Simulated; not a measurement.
RuW:

```
W Ru
1.0
     2.76681    0.00000    0.00000
    -1.38340    2.39613    0.00000
     0.00000    0.00000    4.46224
W Ru
1 1
Direct
  0.66667 0.33333 0.00000
  0.00000 0.00000 0.50000
```

The cell comes from a database or a generator and needn't be the stable form of this composition.

```yaml
Program: an electronic-structure code
Task: single point
Functional: PBEsol
Potentials_or_basis: built-in PAW
Cutoff: "420 eV (not typed: the program's choice for these potentials)"
k_mesh: 11 × 11 × 6
Occupations: fermi-dirac, width 0.05 eV
Spin: no spin polarisation
```

On this cell: pressure -5.5 GPa; largest force under 0.003 eV/Å; band gap on the k mesh none (metal or under the smearing width).

The same run follows on a disturbed copy (atoms moved at random, drawn with an rms of 0.05 Å):

```xyz
2
Lattice="2.7668 0.0000 0.0000 -1.3834 2.3961 0.0000 0.0000 0.0000 4.4622" Properties=species:S:1:pos:R:3 pbc="T T T"
W     1.3735    0.8156    0.0040
Ru   -0.0290    0.0071    2.2316
```

Question: What changes?

Answer: The energy (extrapolated to zero smearing) moves by +0.4 meV/atom; pressure -5.5 GPa; largest force 0.066 eV/Å; band gap on the k mesh none (metal or under the smearing width).

Forces in eV/Å, atoms in the order of the input:
```
W   -0.057 -0.029 -0.018
Ru   0.057  0.029  0.018
```

Stress tensor (GPa, compression positive):
```
-4.22 -0.25  0.01
-0.25 -3.96  0.00
 0.01  0.00 -8.41
```

Caveats: the PAW data sets come from PBE, with cores solved anew for the run's functional, which leaves a small shift of forces and pressure.

Run times: of two timed runs behind this (PBEsol single point; inputs of 2 atoms), the shorter needed 3 s of wall time and the longer 20 s, on one thread of Intel Xeon at 2.3 GHz. Launch command: `dft run input.yaml --threads 1 --pin off --max-ram 3584MiB --backend cpu --events-out ev --progress --plain --runs-dir out`. The hosts were shared, and the program was a development build.
